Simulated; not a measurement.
# Ga2FeSe4: one candidate structure

Where does Ga2FeSe4 go from the start given, structure listed in a database for this formula (P-42m, No. 111)?

Program: an electronic-structure code. Level of theory: DFT PBE, scalar-relativistic, plane waves, PAW. These are calculated values, not measurements.

## Step 1: Starting point

Symmetry: P-42m, No. 111, tetragonal system. Conventional cell: a = 5.517 Å, b = 5.517 Å, c = 5.745 Å, α = 90.00°, β = 90.00°, γ = 90.00°. Around Ga (site symmetry 222) lie 4 Se at 2.47 Å. Fe (site symmetry -42m) has 4 Se at 2.44 Å in its first shell of neighbours. Se (site symmetry m) is surrounded by 1 Fe at 2.44 Å and 2 Ga at 2.47 Å.

Structure file:

```cif
data_structure
_symmetry_space_group_name_H-M 'P 1'
_symmetry_Int_Tables_number 1
_cell_length_a 5.5165
_cell_length_b 5.5165
_cell_length_c 5.7449
_cell_angle_alpha 90.000
_cell_angle_beta 90.000
_cell_angle_gamma 90.000
_cell_volume 174.83
loop_
_atom_site_label
_atom_site_type_symbol
_atom_site_fract_x
_atom_site_fract_y
_atom_site_fract_z
_atom_site_occupancy
Ga1 Ga 0.00000 0.50000 0.50000 1
Ga2 Ga 0.50000 0.00000 0.50000 1
Fe1 Fe 0.00000 0.00000 0.00000 1
Se1 Se 0.74121 0.74121 0.23743 1
Se2 Se 0.25878 0.25878 0.23743 1
Se3 Se 0.25878 0.74121 0.76257 1
Se4 Se 0.74121 0.25878 0.76257 1
```

## Step 2: Probe: one point at the start

File input.yaml:

```yaml
crystal:
  lattice:
    - [5.516532, 0.0, 0.0]
    - [0.0, 5.516532, 0.0]
    - [0.0, 0.0, 5.744866]
  atoms:
    - { symbol: Ga, position: [0.0, 0.5, 0.5] }
    - { symbol: Ga, position: [0.5, 0.0, 0.5] }
    - { symbol: Fe, position: [0.0, 0.0, 0.0], spin: 4.0 }
    - { symbol: Se, position: [0.741215, 0.741215, 0.237433] }
    - { symbol: Se, position: [0.258785, 0.258785, 0.237433] }
    - { symbol: Se, position: [0.258785, 0.741215, 0.762567] }
    - { symbol: Se, position: [0.741215, 0.258785, 0.762567] }
basis:
  ecutwfc: 420
kpoints:
  mp_grid: { grid: [4, 4, 4] }
hamiltonian:
  xc: pbe
scf:
  occupations: { method: gaussian, width: 0.1 }
  lower_state_search: "off"
output:
  forces: true
  stress: true
  eigenvalues: true
  populations: true
magnetization:
  spin_polarized: true
```

Command:

```
$ dft run input.yaml --threads 1 --pin off --max-ram 2560MiB --backend cpu --events-out ev --progress --plain --runs-dir out
```

Standard output, cut to the lines that bear on the results:

```text
[...]
SCF converged after 15 iterations
Magnetization: 4.0000 μB (55.0000 up, 51.0000 down)
Absolute magnetization: 4.0188 μB (∫|ρ↑−ρ↓|, with the PAW one-centre terms)
Spin contamination: 0.0435 ħ² per cell (⟨S²⟩ above its minimum at these occupations)
[...]
Free energy (F): -33925.986762 eV
[...]
E sigma→0 (E₀):  -33925.982924 eV
Entropy (-TS):   -0.007678 eV (-1.097 meV/atom)
Fermi energy:    7.323524 eV
[...]
--- Forces (eV/Å), atoms counted from 1 ---
  atom   1  Ga    -0.00000000     0.00000000     0.00000000
  atom   2  Ga    -0.00000000     0.00000000     0.00000000
  atom   3  Fe    -0.00000000     0.00000000     0.00000000
  atom   4  Se    -0.03572783    -0.03572783    -0.00711736
  atom   5  Se     0.03572783     0.03572783    -0.00711736
  atom   6  Se     0.03572783    -0.03572783     0.00711736
  atom   7  Se    -0.03572783     0.03572783     0.00711736
[...]
--- Stress (GPa, compression-positive) ---
       -0.120254       0.000000       0.000000
        0.000000      -0.120254      -0.000000
        0.000000      -0.000000      -0.173541
  P = ⅓ Tr σ = -0.1380 GPa (-1.380 kbar)
--- Band table (eV; the first three rows and the last of 36) ---
[...]
--- Löwdin populations: 7 sites ---
  site symbol       q [e]    m [muB]
     0     Ga     12.8213     0.0172
     1     Ga     12.8213     0.0172
     2     Fe     15.1662     3.2820
     3     Se     16.2155     0.1580
     4     Se     16.2155     0.1580
     5     Se     16.2155     0.1580
     6     Se     16.2155     0.1580
  spilling = 0.003106 (of n_electrons = 106.000000)
```

Wall time 76 s (1 thread of Arm Neoverse V1, shared host); peak memory 0.57 GiB.

Site by site:

```csv
atom,moment in the atom's sphere (μB),Löwdin electrons
Ga1,0.01,12.82
Ga2,0.01,12.82
Fe3,3.15,15.17
Se4,0.07,16.22
Se5,0.07,16.22
Se6,0.07,16.22
Se7,0.07,16.22
```

The Löwdin counts miss 0.33 of the 106 electrons, which the atomic orbitals do not span, so they are no charges.

Read-out: pressure -0.1 GPa, largest force 0.05 eV/Å, gap on this mesh none (metal). The gap decides the next run's mesh: 8×8×8 points.

## Step 3: Full relaxation

Edit input.yaml of step 2 so:

```diff
@@ -8,3 +8,3 @@
     - { symbol: Ga, position: [0.5, 0.0, 0.5] }
-    - { symbol: Fe, position: [0.0, 0.0, 0.0], spin: 4.0 }
+    - { symbol: Fe, position: [0.0, 0.0, 0.0], spin: 3.47 }
     - { symbol: Se, position: [0.741215, 0.741215, 0.237433] }
@@ -16,3 +16,3 @@
 kpoints:
-  mp_grid: { grid: [4, 4, 4] }
+  mp_grid: { grid: [8, 8, 8] }
 hamiltonian:
@@ -21,3 +21,2 @@
   occupations: { method: gaussian, width: 0.1 }
-  lower_state_search: "off"
 output:
@@ -27,3 +26,12 @@
   populations: true
+  write_density: true
+  write_potential: true
+  elf: true
+  volumetric_format: npy
 magnetization:
   spin_polarized: true
+relax:
+  adjacent_minimum: "off"
+  f_tol: 0.01
+  max_steps: 80
+  cell: { stress_tol: 0.05 }
```

Command:

```
$ dft run input.yaml --threads 1 --pin off --max-ram 2560MiB --backend cpu --events-out ev --progress --plain --runs-dir out
```

Standard output:

```text
Warning: RAYON_NUM_THREADS=1 ignored (pool sized by the plan → 1); use --threads N
Engine: dft, aarch64-unknown-linux-gnu
Pseudopotentials: kind: paw
Pseudopotential: Ga, paw, valence charge 13, recommended cutoff 420 eV (normal), Ga.paw
Pseudopotential: Fe, paw, valence charge 16, recommended cutoff 420 eV (normal), Fe.paw
Pseudopotential: Se, paw, valence charge 16, recommended cutoff 420 eV (normal), Se.paw
Functional definition: PBE
  parameter kappa = 0.804
  parameter beta = 0.06672455060314922
  exchange = pbe_x(kappa = kappa, mu = beta*pi^2/3)
  correlation = pbe_c(beta = beta)
Crystal: 7 atoms, lattice volume = 174.828 Å³
Basis set: ecut = 420 eV, 3399 PW (Γ), exchange–correlation on 80×80×80 points (8 copies of the dense FFT grid, shifted against one another)
Bands: 66, of which v1, the nominal top of the filled ones, is band 53 counted from 1 (52 counted from 0)
Symmetry: 8 space group operations
Space group: P-42m (ITA 111), of the structure as read, at distance tolerance 5.6e-5 Å
Magnetic group: BNS 111.251 (UNI 911), of the structure as read, at distance tolerance 5.6e-5 Å
k-points: 75 of 512 (time reversal used)
Non-local potential: Ga, projectors of the file, l = 0: 2, l = 1: 2, l = 2: 3, l = 3: 1
Non-local potential: Fe, projectors of the file, l = 0: 3, l = 1: 2, l = 2: 3, l = 3: 1
Non-local potential: Se, projectors of the file, l = 0: 2, l = 1: 2, l = 2: 3, l = 3: 1
PAW form: soft (Blöchl's): semilocal exchange-correlation on the pseudo side does not see the compensation charge
PAW one-centre angular grid: Ga, 590 points (default); XC on 64 Gauss nodes
PAW one-centre angular grid: Fe, 590 points (default); XC on 64 Gauss nodes
PAW one-centre angular grid: Se, 590 points (default); XC on 64 Gauss nodes
Initial density: superposition of atomic densities (chi_scale 0.1, normalization cell, long waves kept (reshape's long-wave potential 0.02 eV rms))
Starting moments: Σ|m| = 3.47 μB on 1 of 7 sites
Initial wavefunctions: pseudopotential atomic-orbital guess
Functional: x = pbe(κ = 0.804, μ = 0.2195149727645171), c = pbe(β = 0.06672455060314922)
iter 1 solved again at ethr=3.10e-3 eV; its pass at ethr=3.10e-3 eV (dr2=3.28e0 eV) is discarded
SCF iter   1: F=—  HF=-33925.571879 eV  |F-HF|=—  |Δ(HF+E_count)|=         —  Δρ=2.39e-2 (↑2.39e-2 ↓2.13e-2)  dr2=3.31e0  dr2_m=1.05e-1  M=4.000 μB ∫|m|=4.019 μB  β_m=0.30  ethr=3.10e-3  ⟨swp⟩=1.1  Hψ=45455  notcnv=0
Mixer restart at iter 1: flushing history
preconditioner: auto → Kerker (q_TF=auto, 2.510 Å⁻¹)  [metal: Δε(μ)=0.002 eV  Ē_g=12.748 eV  σ=0.100 eV  W_gap=0.01  n_scr=40 (ndim 8)  ℏωp=21.4 eV  f_vac=0.036  D(μ)=3.91/eV (n_scr^D=26)]
spin=Collinear: Kerker preconditioning applied to the charge; magnetization (m = ρ↑ − ρ↓) channel mixes plain (no charge-response kernel on spin).
SCF iter   2: F=—  HF=-33925.920488 eV  |F-HF|=—  |Δ(HF+E_count)|=   3.49e-1  Δρ=1.59e-2 (↑1.42e-2 ↓1.59e-2)  dr2=1.52e0  dr2_m=4.98e-2  M=4.000 μB ∫|m|=4.022 μB  β_m=0.50  ethr=3.10e-3  ⟨swp⟩=2.7  Hψ=13592  notcnv=0  defer=1
SCF iter   3: F=—  HF=-33926.018185 eV  |F-HF|=—  |Δ(HF+E_count)|=   9.77e-2  Δρ=9.13e-3 (↑6.14e-3 ↓9.13e-3)  dr2=5.87e-1  dr2_m=1.50e-2  M=4.000 μB ∫|m|=4.029 μB  β_m=0.58  ethr=1.43e-3  ⟨swp⟩=2.1  Hψ=12474  notcnv=0  defer=917
SCF iter   4: F=—  HF=-33925.923220 eV  |F-HF|=—  |Δ(HF+E_count)|=   9.50e-2  Δρ=4.07e-3 (↑4.07e-3 ↓3.45e-3)  dr2=5.87e-2  dr2_m=5.52e-3  M=4.000 μB ∫|m|=4.038 μB  β_m=0.79  ethr=5.54e-4  ⟨swp⟩=2.9  Hψ=13429  notcnv=0  defer=917
SCF iter   5: F=—  HF=-33925.981437 eV  |F-HF|=—  |Δ(HF+E_count)|=         —  Δρ=3.10e-3 (↑7.81e-4 ↓3.10e-3)  dr2=2.45e-2  dr2_m=3.32e-3  M=4.000 μB ∫|m|=4.036 μB  β_m=0.79  ethr=5.54e-5  ⟨swp⟩=2.0  Hψ=19987  notcnv=0  defer=933
Mixer restart at iter 5: flushing history
SCF iter   6: F=—  HF=-33925.988958 eV  |F-HF|=—  |Δ(HF+E_count)|=   7.52e-3  Δρ=1.99e-3 (↑1.99e-3 ↓1.13e-3)  dr2=9.69e-3  dr2_m=8.87e-4  M=4.000 μB ∫|m|=4.035 μB  β_m=0.74  ethr=2.31e-5  ⟨swp⟩=2.0  Hψ=18781  notcnv=0  defer=945
SCF iter   7: F=—  HF=-33925.987455 eV  |F-HF|=—  |Δ(HF+E_count)|=   1.50e-3  Δρ=1.08e-3 (↑6.28e-4 ↓1.08e-3)  dr2=5.88e-3  dr2_m=1.56e-4  M=4.000 μB ∫|m|=4.035 μB  β_m=0.72  ethr=9.15e-6  ⟨swp⟩=2.0  Hψ=19321  notcnv=0  defer=944
SCF iter   8: F=—  HF=-33925.987996 eV  |F-HF|=—  |Δ(HF+E_count)|=   5.41e-4  Δρ=2.96e-4 (↑2.06e-4 ↓2.96e-4)  dr2=9.01e-4  dr2_m=1.77e-5  M=4.000 μB ∫|m|=4.035 μB  β_m=0.86  ethr=5.55e-6  ⟨swp⟩=2.0  Hψ=18290  notcnv=0  defer=936
SCF iter   9: F=—  HF=-33925.988401 eV  |F-HF|=—  |Δ(HF+E_count)|=   4.04e-4  Δρ=1.76e-4 (↑1.46e-4 ↓1.76e-4)  dr2=4.01e-4  dr2_m=4.71e-6  M=4.000 μB ∫|m|=4.035 μB  β_m=0.76  ethr=8.50e-7  ⟨swp⟩=2.0  Hψ=17287  notcnv=0  defer=938
SCF iter  10: F=—  HF=-33925.988389 eV  |F-HF|=—  |Δ(HF+E_count)|=   1.21e-5  Δρ=1.34e-4 (↑7.73e-5 ↓1.34e-4)  dr2=9.00e-5  dr2_m=3.31e-6  M=4.000 μB ∫|m|=4.035 μB  β_m=0.82  ethr=3.78e-7  ⟨swp⟩=2.0  Hψ=14258  notcnv=0  defer=938
SCF iter  11: F=—  HF=-33925.988428 eV  |F-HF|=—  |Δ(HF+E_count)|=   3.98e-5  Δρ=9.54e-5 (↑4.41e-5 ↓9.54e-5)  dr2=3.29e-5  dr2_m=1.66e-6  M=4.000 μB ∫|m|=4.035 μB  β_m=0.74  ethr=8.49e-8  ⟨swp⟩=2.0  Hψ=17326  notcnv=0  defer=938
SCF iter  12: F=—  HF=-33925.988428 eV  |F-HF|=—  |Δ(HF+E_count)|=   3.77e-7  Δρ=2.46e-5 (↑1.47e-5 ↓2.46e-5)  dr2=4.49e-6  dr2_m=1.60e-7  M=4.000 μB ∫|m|=4.035 μB  β_m=0.87  ethr=3.10e-8  ⟨swp⟩=2.5  Hψ=18370  notcnv=0  defer=938
SCF iter  13: F=—  HF=-33925.988430 eV  |F-HF|=—  |Δ(HF+E_count)|=   1.69e-6  Δρ=8.01e-6 (↑8.01e-6 ↓5.77e-6)  dr2=3.98e-7  dr2_m=1.62e-8  M=4.000 μB ∫|m|=4.035 μB  β_m=0.94  ethr=4.23e-9  ⟨swp⟩=2.0  Hψ=12434  notcnv=0  defer=938
SCF iter  14: F=-33925.988430 eV  HF=-33925.988430 eV  |F-HF|=1.77e-8  |Δ(HF+E_count)|=   2.12e-7  Δρ=2.48e-6 (↑2.36e-6 ↓2.48e-6)  dr2=5.80e-8  dr2_m=3.03e-9  M=4.000 μB ∫|m|=4.035 μB  ethr=9.43e-11  ⟨swp⟩=12.0  Hψ=69890  notcnv=0
SCF 1 converged in 14 iterations: F = -33925.988430 eV  dr2 = 5.80e-8
relax step   1: F+E_penalty+E_count = -33925.98842994 eV  Δ(F+E_penalty+E_count) = +0.000e0 eV  max|allowed force component| = 3.574e-2 eV/Å  Δτ_max = 0.0000 Å  P = -0.129 GPa  Ω = 174.828 Å³  (14 SCF iters, dr2 threshold 1.00e-7 eV, accepted)
[... 20 lines left out ...]
relax step   2: F+E_penalty+E_count = -33925.98929302 eV  Δ(F+E_penalty+E_count) = -8.631e-4 eV  max|allowed force component| = 2.868e-2 eV/Å  Δτ_max = 0.0261 Å  P = +0.069 GPa  Ω = 172.745 Å³  energy of the carried Pulay correction = +3.558e-4 eV  (11 SCF iters, dr2 threshold 8.32e-8 eV, accepted)
[... 16 lines left out ...]
relax step   3: F+E_penalty+E_count = -33925.99055360 eV  Δ(F+E_penalty+E_count) = -1.261e-3 eV  max|allowed force component| = 1.291e-3 eV/Å  Δτ_max = 0.0121 Å  P = -0.006 GPa  Ω = 173.669 Å³  energy of the carried Pulay correction = +1.974e-4 eV  (10 SCF iters, dr2 threshold 5.14e-8 eV, accepted)
[... 15 lines left out ...]
relax step   4: F+E_penalty+E_count = -33925.99035213 eV  Δ(F+E_penalty+E_count) = +2.015e-4 eV  max|allowed force component| = 1.258e-3 eV/Å  Δτ_max = 0.0000 Å  P = -0.006 GPa  Ω = 173.669 Å³  stress off target by 2.88e-2 GPa  SCF on the basis re-selected at this cell (its energy is not comparable with the rows above)  (9 SCF iters)
basis re-selected at this cell: Δ(F+E_penalty+E_count) = +2.015e-4 eV, ΔP = +0.000 GPa vs the last step (what re-selecting the basis moved, of the pressure what is left beyond the Pulay correction that the steps carried, after the strain that the cell walked since its last selection, with what the two solves' SCF thresholds leave and, on support functions, any second-order correction that the steps lacked; it is no measure of the basis error at this ecutwfc). This SCF's stress stands 2.88e-2 GPa from its target on what of the cell is left free (relax.cell.stress_tol is 5.00e-2 GPa) and its largest allowed force component is 1.26e-3 eV/Å (relax.f_tol is 1.00e-2 eV/Å): within both
SCF converged after 9 iterations
Magnetization: 4.0000 μB (55.0000 up, 51.0000 down)
Absolute magnetization: 4.0183 μB (∫|ρ↑−ρ↓|, with the PAW one-centre terms)
Spin contamination: 0.0436 ħ² per cell (⟨S²⟩ above its minimum at these occupations)
Per-site moments (μB) at R_I (Å): [(0.011663315375426106, 1.0169734066942975), (0.011663315375426876, 1.0169734066942975), (3.156398108042983, 1.0055096711091045), (0.06873292813960241, 1.0055096711091054), (0.06873292813960188, 1.0055096711091045), (0.06873292813960227, 1.0055096711091052), (0.06873292813960248, 1.0055096711091052)]
Free energy (F): -33925.990352 eV
Harris-Foulkes:  -33925.990352 eV  (|F-HF|=5.09e-11)
Internal energy: -33925.983376 eV  (E = F + TS)
E sigma→0 (E₀):  -33925.986864 eV
Entropy (-TS):   -0.006976 eV (-0.997 meV/atom)
Fermi energy:    7.404872 eV
--- Per-component energies (eV) ---
  E_band       = -2123.348779
  E_kinetic    = 1046.155167
  E_local      = -17701.356996  (includes V_loc(G=0)·N_el)
  E_nonlocal   = -1303.704244
  E_hartree    = 8373.115757
  E_xc         = -667.830995
  E_vxc        = -653.650238  (∫ρ·V_xc dr)
  E_paw        = -12996.447440  (= ΣΔE_a)
  E_vpaw       = -257.022683  (= ΣTr[D̂ρ^β])
  E_aug_tail   = -0.001658  (compensation charges beyond the density's cutoff)
  E_ewald      = -10675.912967
  E_smearing   = -0.006976  (= −TS)
  E_closure    = 0.000000  (closes the sum)
  Σ components = -33925.990352   (vs F -33925.990352, Δ=0.00e0)
--- Forces (eV/Å), atoms counted from 1 ---
  atom   1  Ga     0.00000000     0.00000000     0.00000000
  atom   2  Ga     0.00000000     0.00000000     0.00000000
  atom   3  Fe    -0.00000000    -0.00000000    -0.00000000
  atom   4  Se    -0.00020865    -0.00020865     0.00125833
  atom   5  Se     0.00020865     0.00020865     0.00125833
  atom   6  Se     0.00020865    -0.00020865    -0.00125833
  atom   7  Se    -0.00020865     0.00020865    -0.00125833
  max |Σ_I F_I| component: 4.47e-17 eV/Å
--- Stress (GPa, compression-positive) ---
        0.005781       0.000000       0.000000
        0.000000       0.005781      -0.000000
        0.000000      -0.000000      -0.028836
  P = ⅓ Tr σ = -0.0058 GPa (-0.058 kbar)
--- Band table (eV; the first three rows and the last of 150) ---
  k-point 0 ↑: bands = ["-81.7234", "-48.3740", "-47.4770", "-47.4770", "-40.3104", "-40.3104", "-40.3100", "-40.3099", "-40.3099", "-40.3096", "-40.3096", "-40.3094", "-40.2410", "-40.2410", "-40.2409", "-40.2407", "-40.2153", "-40.2145", "-40.2145", "-40.2145", "-40.1991", "-40.1989", "-40.1985", "-40.1985", "-7.9695", "-7.9695", "-7.9671", "-7.8396", "-7.8396", "-7.8053", "-7.7990", "-7.7897", "-7.7870", "-7.7656", "-6.7335", "-5.3097", "-5.1906", "-5.1906", "0.0637", "1.0589", "3.0691", "3.4090", "3.4090", "3.5515", "3.5772", "4.3803", "4.4950", "4.4950", "4.7838", "4.7838", "5.0204", "5.4585", "6.9929", "7.0309", "7.0309", "7.8328", "8.8792", "9.4634", "9.6429", "9.6429", "10.7654", "12.3835", "12.3835", "12.4037", "13.0978", "16.3945"]
[... 3 lines left out ...]
--- Relaxed structure (3 steps of the walk, 3 accepted, 1 SCFs on fresh bases) ---
  F+E_penalty+E_count = -33925.99035213 eV   max|allowed force component| = 1.258e-3 eV/Å   (the final SCF, on the basis selected at the relaxed cell)
  cell:  # Å, volume = 173.6693 Å³
    - [5.50786654944837, 5.700205154892569e-34, 7.767497025865962e-19]
    - [7.6002735398567585e-34, 5.50786654944837, 1.9000683849641896e-33]
    - [8.089000402607732e-19, 1.9787138482031254e-33, 5.724746425637253]
  atoms:
    - { symbol: Ga, position: [-1.1230680771237148e-19, 0.5, 0.49999999999999994] }
    - { symbol: Ga, position: [0.5, -1.5722953079732085e-19, 0.49999999999999994] }
    - { symbol: Fe, position: [-1.1230680771237206e-19, -1.572295307973204e-19, 1.0784308956260181e-19] }
    - { symbol: Se, position: [0.739651576000239, 0.739651576000239, 0.23626313982582156] }
    - { symbol: Se, position: [0.2603484239997607, 0.2603484239997607, 0.23626313982582156] }
    - { symbol: Se, position: [0.2603484239997607, 0.739651576000239, 0.7637368601741782] }
    - { symbol: Se, position: [0.739651576000239, 0.2603484239997607, 0.7637368601741782] }
--- Löwdin populations: 7 sites ---
  site symbol       q [e]    m [muB]
     0     Ga     12.8249     0.0171
     1     Ga     12.8249     0.0171
     2     Fe     15.1649     3.2859
     3     Se     16.2139     0.1570
     4     Se     16.2139     0.1570
     5     Se     16.2139     0.1570
     6     Se     16.2139     0.1570
  spilling = 0.003111 (of n_electrons = 106.000000)
```

Wall time 21 min (1 thread of Arm Neoverse V1, shared host); peak memory 1.3 GiB.

The steps of the relaxation:

| step | E - E(step 1) (eV/cell) | largest force component (eV/Å) | pressure (GPa) | volume (Å³) |
| --- | --- | --- | --- | --- |
| 1 | 0.0000 | 0.0357 | -0.13 | 174.83 |
| 2 | -0.0009 | 0.0287 | 0.07 | 172.74 |
| 3 | -0.0021 | 0.0013 | -0.01 | 173.67 |
| 4 | -0.0019 | 0.0013 | -0.01 | 173.67 |

Step 1 is the start. Step 4 repeats the geometry before it on a plane-wave basis chosen anew for that cell, so its energy need not be comparable with the rows above.

|  | before | after | change |
| --- | --- | --- | --- |
| a (Å) | 5.517 | 5.508 | -0.2 % |
| b (Å) | 5.517 | 5.508 | -0.2 % |
| c (Å) | 5.745 | 5.725 | -0.4 % |
| volume (Å³/atom) | 24.98 | 24.81 | -0.7 % |
| shortest distance (Å) | 2.437 | 2.438 | 0.0 % |
| space group (0.01 Å) | P-42m | P-42m | same |

Forces and stress were held to the start's 8 operations: a distortion of lower symmetry was not tested.

Per atom:

```csv
atom,moment in the atom's sphere (μB),Löwdin electrons
Ga1,0.01,12.82
Ga2,0.01,12.82
Fe3,3.16,15.17
Se4,0.07,16.21
Se5,0.07,16.21
Se6,0.07,16.21
Se7,0.07,16.21
```

The Löwdin counts miss 0.33 of the 106 electrons, which the atomic orbitals do not span, so they are no charges.

Density in a lattice plane of the grid's cell (edges 5.51 and 5.72 Å, at 1.000 of the third edge), which holds Ga and Fe.

Ten even steps from ' ' (0.00 e/Å³) to '@' (47.00 e/Å³):
```
==--..                                      ..--
..                                              
                                                
                                                
                                                
                                                
                                                
                                                
                      ::==::                    
                    ..++@@++..                  
                      ::==::                    
                                                
                                                
                                                
                                                
                                                
                                                
..                                              
==--..                                      ..--
##++::                                      ::++
```
Columns run along the first of these edges and rows up along the second, over one cell in 24 and 20 even steps from the bottom left corner. Atoms in the plane (fractional): Ga at (0.50, 0.50), Fe at (1.00, 0.00).

ELF in the same plane.

Ten even steps from '0' (0.01) to '9' (0.89):
```
875322211000000011222357
543212322100000122321234
211124443110001134442111
112345543211011234554321
112455554322122345555421
112345554432223445554321
001234444322222344443210
000122333221112233322100
000011222210001222211000
000001222200300222210000
000011222210001222211000
000122333221112233322100
001234444322222344443210
112345554432223445554321
112455554322122345555421
112345543211011234554321
211124443110001134442111
543212322100000122321234
875322211000000011222357
997422210000000001222479
```
Columns run along the first of these edges and rows up along the second, over one cell in 24 and 20 even steps from the bottom left corner. Atoms in the plane (fractional): Ga at (0.50, 0.50), Fe at (1.00, 0.00).

Both are smooth fields of the valence electrons: close to the nuclei they are not physical.

Spin density (up less down) in a lattice plane of the grid's cell (edges 5.51 and 5.72 Å, at 1.000 of the third edge), which holds Ga and Fe.

Ten even steps from '0' (0.00 e/Å³) to '9' (8.12 e/Å³):
```
641000000000000000000014
110000000000000000000001
000000000000000000000000
000000000000000000000000
000000000000000000000000
000000000000000000000000
000000000000000000000000
000000000000000000000000
000000000000000000000000
000000000000000000000000
000000000000000000000000
000000000000000000000000
000000000000000000000000
000000000000000000000000
000000000000000000000000
000000000000000000000000
000000000000000000000000
110000000000000000000001
641000000000000000000014
961000000000000000000016
```
Columns run along the first of these edges and rows up along the second, over one cell in 24 and 20 even steps from the bottom left corner. Atoms in the plane (fractional): Ga at (0.50, 0.50), Fe at (1.00, 0.00).

Maxima of ELF outside the ion cores: 0.88 beside Se, off the lines to its neighbours, 0.8 Å from Se; 0.83 on the Se–Fe line, 0.9 Å from Se; 0.79 on the Se–Ga line, 0.9 Å from Se.

(Continued in part 2 of 2.)
